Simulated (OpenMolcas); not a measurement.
# Os⁴⁺ among point charges: CASSCF and CASPT2 levels and susceptibility, part 2 of 2

How does a field of 5 point charges split the states of Os⁴⁺, and what χT follows?

OpenMolcas 26.06; ANO-RCC-VDZP, DKH2, active space 4 electrons in 5 orbitals (5d), orbitals: per spin and parity. Surroundings: 5 point charges of -2 e arranged as a trigonal bipyramid (D3h), 1.81 Å from the ion, with the axial distance 1.683 Å. The steps go on from the part before.

## 7. CASPT2: IPEA 0.25, imaginary shift 0.1 (closed shells correlated: 4f 5s 5p)

Input file a.inp:

```
>>> COPY JOB001 $Project.JobIph
&CASPT2
Multistate=5 1 2 3 4 5
NoMult
Frozen=23
IPEA=0.25
Imaginary=0.1
MaxIter=60
WThr=0.0 0.3 0.05
PrWF=0.5
NoMix
>>> COPY JOB002 $Project.JobIph
&CASPT2
Multistate=45 1 2 3 4 5 6 7 8 9 10 11 12 13 14 15 16 17 18 19 20 21 22
23 24 25 26 27 28 29 30 31 32 33 34 35 36 37 38 39 40 41 42 43 44 45
NoMult
Frozen=23
IPEA=0.25
Imaginary=0.1
MaxIter=60
WThr=0.0 0.3 0.05
PrWF=0.5
NoMix
>>> COPY JOB003 $Project.JobIph
&CASPT2
Multistate=50 1 2 3 4 5 6 7 8 9 10 11 12 13 14 15 16 17 18 19 20 21 22
23 24 25 26 27 28 29 30 31 32 33 34 35 36 37 38 39 40 41 42 43 44 45 46
47 48 49 50
NoMult
Frozen=23
IPEA=0.25
Imaginary=0.1
MaxIter=60
WThr=0.0 0.3 0.05
PrWF=0.5
NoMix
```

The program printed:

```text
Orbital specifications:
      -----------------------

      Symmetry species                           1
                                                 a
      Frozen orbitals                           23
      Inactive orbitals                         11
      Active orbitals                            5
      Secondary orbitals                        29
      Deleted orbitals                           0
      Number of basis functions                 68
Type of calculation                        SS-CASPT2
      Fock operator                              state-specific
      IPEA shift                                 0.25
      Real shift                                 0.00
      Imaginary shift                            0.10
      The input orbitals will be transformed to quasi-canonical
Reference energy:      -17246.4659756208
      E2 (Non-variational):      -0.6814617089
      Shift correction:          -0.0001039107
      E2 (Variational):          -0.6815656196
      Total energy:          -17247.1475412404
      Residual norm:              0.0000003207
      Reference weight:           0.93516
      Contributions to the CASPT2 correlation energy
      Active & Virtual Only:         -0.0228750716
      One Inactive Excited:          -0.1481958412
      Two Inactive Excited:          -0.5103907960
Reference energy:      -17246.3744443391
      E2 (Non-variational):      -0.6817551554
      Shift correction:          -0.0001103440
      E2 (Variational):          -0.6818654994
      Total energy:          -17247.0563098385
      Residual norm:              0.0000002784
      Reference weight:           0.93508
      Contributions to the CASPT2 correlation energy
      Active & Virtual Only:         -0.0223439515
      One Inactive Excited:          -0.1491692694
      Two Inactive Excited:          -0.5102419346
::    CASPT2 Root  1     Total energy: -17247.14754124
::    CASPT2 Root  2     Total energy: -17247.05630984
::    CASPT2 Root  3     Total energy: -17247.05630801
::    CASPT2 Root  4     Total energy: -17247.03890544
::    CASPT2 Root  5     Total energy: -17247.03819001
Orbital specifications:
      -----------------------

      Symmetry species                           1
                                                 a
      Frozen orbitals                           23
      Inactive orbitals                         11
      Active orbitals                            5
      Secondary orbitals                        29
      Deleted orbitals                           0
      Number of basis functions                 68
Type of calculation                        SS-CASPT2
      Fock operator                              state-specific
      IPEA shift                                 0.25
      Real shift                                 0.00
      Imaginary shift                            0.10
      The input orbitals will be transformed to quasi-canonical
Reference energy:      -17246.3823817477
      E2 (Non-variational):      -0.6875024751
      Shift correction:          -0.0001612436
      E2 (Variational):          -0.6876637186
      Total energy:          -17247.0700454664
      Residual norm:              0.0000001027
      Reference weight:           0.93135
      Contributions to the CASPT2 correlation energy
      Active & Virtual Only:         -0.0267365132
      One Inactive Excited:          -0.1505157009
      Two Inactive Excited:          -0.5102502609
Reference energy:      -17246.3823817477
      E2 (Non-variational):      -0.6874255206
      Shift correction:          -0.0001613400
      E2 (Variational):          -0.6875868606
      Total energy:          -17247.0699686083
      Residual norm:              0.0000001032
      Reference weight:           0.93138
      Contributions to the CASPT2 correlation energy
      Active & Virtual Only:         -0.0267361751
      One Inactive Excited:          -0.1504415617
      Two Inactive Excited:          -0.5102477838
::    CASPT2 Root  1     Total energy: -17247.07004547
::    CASPT2 Root  2     Total energy: -17247.06996861
::    CASPT2 Root  3     Total energy: -17247.06637985
::    CASPT2 Root  4     Total energy: -17247.06529332
::    CASPT2 Root  5     Total energy: -17247.06149719
::    CASPT2 Root  6     Total energy: -17247.05808911
::    CASPT2 Root  7     Total energy: -17247.05805348
::    CASPT2 Root  8     Total energy: -17247.05251634
::    CASPT2 Root  9     Total energy: -17247.05202779
::    CASPT2 Root 10     Total energy: -17247.05204010
::    CASPT2 Root 11     Total energy: -17247.03287996
::    CASPT2 Root 12     Total energy: -17247.03286467
::    CASPT2 Root 13     Total energy: -17247.01975350
::    CASPT2 Root 14     Total energy: -17247.01243043
::    CASPT2 Root 15     Total energy: -17247.01177712
::    CASPT2 Root 16     Total energy: -17246.98000972
::    CASPT2 Root 17     Total energy: -17246.97989452
::    CASPT2 Root 18     Total energy: -17246.97924996
::    CASPT2 Root 19     Total energy: -17246.97920645
::    CASPT2 Root 20     Total energy: -17246.97900921
::    CASPT2 Root 21     Total energy: -17246.97906084
::    CASPT2 Root 22     Total energy: -17246.96104413
::    CASPT2 Root 23     Total energy: -17246.96102403
::    CASPT2 Root 24     Total energy: -17246.95935964
::    CASPT2 Root 25     Total energy: -17246.95939128
::    CASPT2 Root 26     Total energy: -17246.96093587
::    CASPT2 Root 27     Total energy: -17246.96052777
::    CASPT2 Root 28     Total energy: -17246.96053191
::    CASPT2 Root 29     Total energy: -17246.95858463
::    CASPT2 Root 30     Total energy: -17246.94225381
Orbital specifications:
      -----------------------

      Symmetry species                           1
                                                 a
      Frozen orbitals                           23
      Inactive orbitals                         11
      Active orbitals                            5
      Secondary orbitals                        29
      Deleted orbitals                           0
      Number of basis functions                 68
Type of calculation                        SS-CASPT2
      Fock operator                              state-specific
      IPEA shift                                 0.25
      Real shift                                 0.00
      Imaginary shift                            0.10
      The input orbitals will be transformed to quasi-canonical
Reference energy:      -17246.3508840195
      E2 (Non-variational):      -0.6868837937
      Shift correction:          -0.0001295321
      E2 (Variational):          -0.6870133258
      Total energy:          -17247.0378973453
      Residual norm:              0.0000003316
      Reference weight:           0.93236
      Contributions to the CASPT2 correlation energy
      Active & Virtual Only:         -0.0252174542
      One Inactive Excited:          -0.1530705391
      Two Inactive Excited:          -0.5085958004
Reference energy:      -17246.3507386194
      E2 (Non-variational):      -0.6873534324
      Shift correction:          -0.0001338860
      E2 (Variational):          -0.6874873184
      Total energy:          -17247.0382259378
      Residual norm:              0.0000005091
      Reference weight:           0.93207
      Contributions to the CASPT2 correlation energy
      Active & Virtual Only:         -0.0254099169
      One Inactive Excited:          -0.1533434328
      Two Inactive Excited:          -0.5086000827
::    CASPT2 Root  1     Total energy: -17247.03789735
::    CASPT2 Root  2     Total energy: -17247.03822594
::    CASPT2 Root  3     Total energy: -17247.02809293
::    CASPT2 Root  4     Total energy: -17247.02277595
::    CASPT2 Root  5     Total energy: -17247.02269056
::    CASPT2 Root  6     Total energy: -17247.01647086
::    CASPT2 Root  7     Total energy: -17247.01543424
::    CASPT2 Root  8     Total energy: -17247.01625996
::    CASPT2 Root  9     Total energy: -17247.01627557
::    CASPT2 Root 10     Total energy: -17247.01562962
::    CASPT2 Root 11     Total energy: -17247.00468847
::    CASPT2 Root 12     Total energy: -17247.00466545
::    CASPT2 Root 13     Total energy: -17247.00263770
::    CASPT2 Root 14     Total energy: -17247.00147706
::    CASPT2 Root 15     Total energy: -17246.99371566
::    CASPT2 Root 16     Total energy: -17246.99363934
::    CASPT2 Root 17     Total energy: -17246.94708985
::    CASPT2 Root 18     Total energy: -17246.94708160
::    CASPT2 Root 19     Total energy: -17246.94617814
::    CASPT2 Root 20     Total energy: -17246.94625640
::    CASPT2 Root 21     Total energy: -17246.94963483
::    CASPT2 Root 22     Total energy: -17246.93429101
::    CASPT2 Root 23     Total energy: -17246.93417118
::    CASPT2 Root 24     Total energy: -17246.93412070
::    CASPT2 Root 25     Total energy: -17246.93305625
::    CASPT2 Root 26     Total energy: -17246.91770865
::    CASPT2 Root 27     Total energy: -17246.91768516
::    CASPT2 Root 28     Total energy: -17246.90892939
::    CASPT2 Root 29     Total energy: -17246.90277745
::    CASPT2 Root 30     Total energy: -17246.90238622
```

Time for this run: 40 s (1 thread, shared host).

SS-CASPT2: lowest energy less the reference's lowest, -0.6816 hartree; reference weights 0.918 to 0.935.

Spin-free states, with their symmetry labels:

```
state  degeneracy  E (cm-1)  free-ion L (%)
  5A1           1         0         D (100)
   3E           2     17017          H (61)
  3A2           1     17813          H (68)
  3A1           1     18051          H (69)
  3A2           1     18884          P (56)
   3E           2     19636          F (51)
   5E           2     20023         D (100)
  3A1           1     20856          G (63)
   3E           2     20961          G (47)
   5E           2     23921         D (100)
  1A2           1     23992         I (100)
  1A1           1     24064          I (99)
   3E           2     25167          F (46)
  1A1           1     26216          I (47)
   1E           2     27392          I (50)
  3A2           1     28046          H (61)
  1A1           1     28767          G (81)
   1E           2     28811          G (70)
  1A1           1     28951          D (48)
  1A2           1     28994          G (80)
  3A1           1     29653          G (56)
  3A2           1     29797          G (55)
   1E           2     31355          D (54)
  1A1           1     31803          F (86)
```

With spin-orbit coupling:

```tsv
E (cm-1)	Degeneracy	2S+1	g
0	1	5	
1570	2	5	0.00 0.00 3.92
3170	2	5	0.00 0.00 7.81
13070	1	3	
15850	1	3	
15890	1	3	
16270	2	3	0.00 0.00 3.93
16400	1	3	
17870	2	3	0.00 0.00 4.40
18000	2	3	0.00 0.00 8.04
19250	2	3	0.00 0.00 2.35
19270	1	3	
19510	1	3	
21080	1	3	
21110	1	3	
21200	2	3	0.00 0.00 9.52
21230	1	5	
21250	1	5	
21450	2	3	0.00 0.00 11.47
21910	1	5	
22030	2	3	0.00 0.00 2.75
22150	2	5	0.00 0.00 2.36
22200	2	3	0.00 0.00 5.38
23250	2	3	0.00 0.00 0.99
```

Powder χT (cm³ K/mol): 0.00 at 2 K, 0.01 at 5 K, 0.02 at 10 K, 0.03 at 20 K, 0.08 at 50 K, 0.15 at 100 K, 0.23 at 150 K, 0.30 at 200 K, 0.38 at 250 K, 0.45 at 300 K.

## 8. The methods side by side

A. CASSCF
B. SS-CASPT2, IPEA 0.25, imaginary shift 0.1 (closed shells correlated: 4f 5s 5p)

```
method  ground state  first state of that spin (cm-1)  first gap with spin-orbit (cm-1)  χT at 300 K
     A           5A1                         5E 20090                            1319.4         0.56
     B           5A1                         5E 20020                            1570.1         0.45
```

## 9. Summary of results

This closing draws on all 2 parts.

```
                                            quantity                                                                           value
                                              method  SS-CASPT2, IPEA 0.25, imaginary shift 0.1 (closed shells correlated: 4f 5s 5p)
                              spin-free ground state                                                 5A1, 1-fold in its orbital part
first state of the same spin within the active space                                                                5E at 20000 cm⁻¹
                                        lowest level                                                                          1-fold
                                          next level                                                                     1570.1 cm⁻¹
                                         χT at 300 K                                                                  0.45 cm³ K/mol
                           effective moment at 300 K                                                                         1.90 μB
```

Cost by method:

```
                                                 method  time of its own steps  time with the reference
                                              A. CASSCF                   32 s                     32 s
B. SS-CASPT2, IPEA 0.25, imaginary shift 0.1, +4f 5s 5p                   40 s                     72 s
```

Times are of one thread on a shared host.

**Reading.** The spin-free ground state (5A1) comes to 100 % from free-ion D terms and keeps the highest spin of the shell. χT at 300 K is 0.45, against 3.01 cm³ K/mol for the spin alone, so spin-orbit coupling lowers it. An active space of the d shell alone favours high spin; real ions in strong fields can be low spin. CASPT2 does not keep the components of a term degenerate, and the means are used. The field of point charges can differ much from that of real complexes. With metal d orbitals alone active, the gaps between spin states are rough; where two lie within a few thousand cm-1, their order is open. Point charges carry no covalency, so the field is a model and not that of real ligands.

Of two timed runs behind this, the shorter took 32 s of wall time and the longer 40 s, on one thread (processor not recorded).
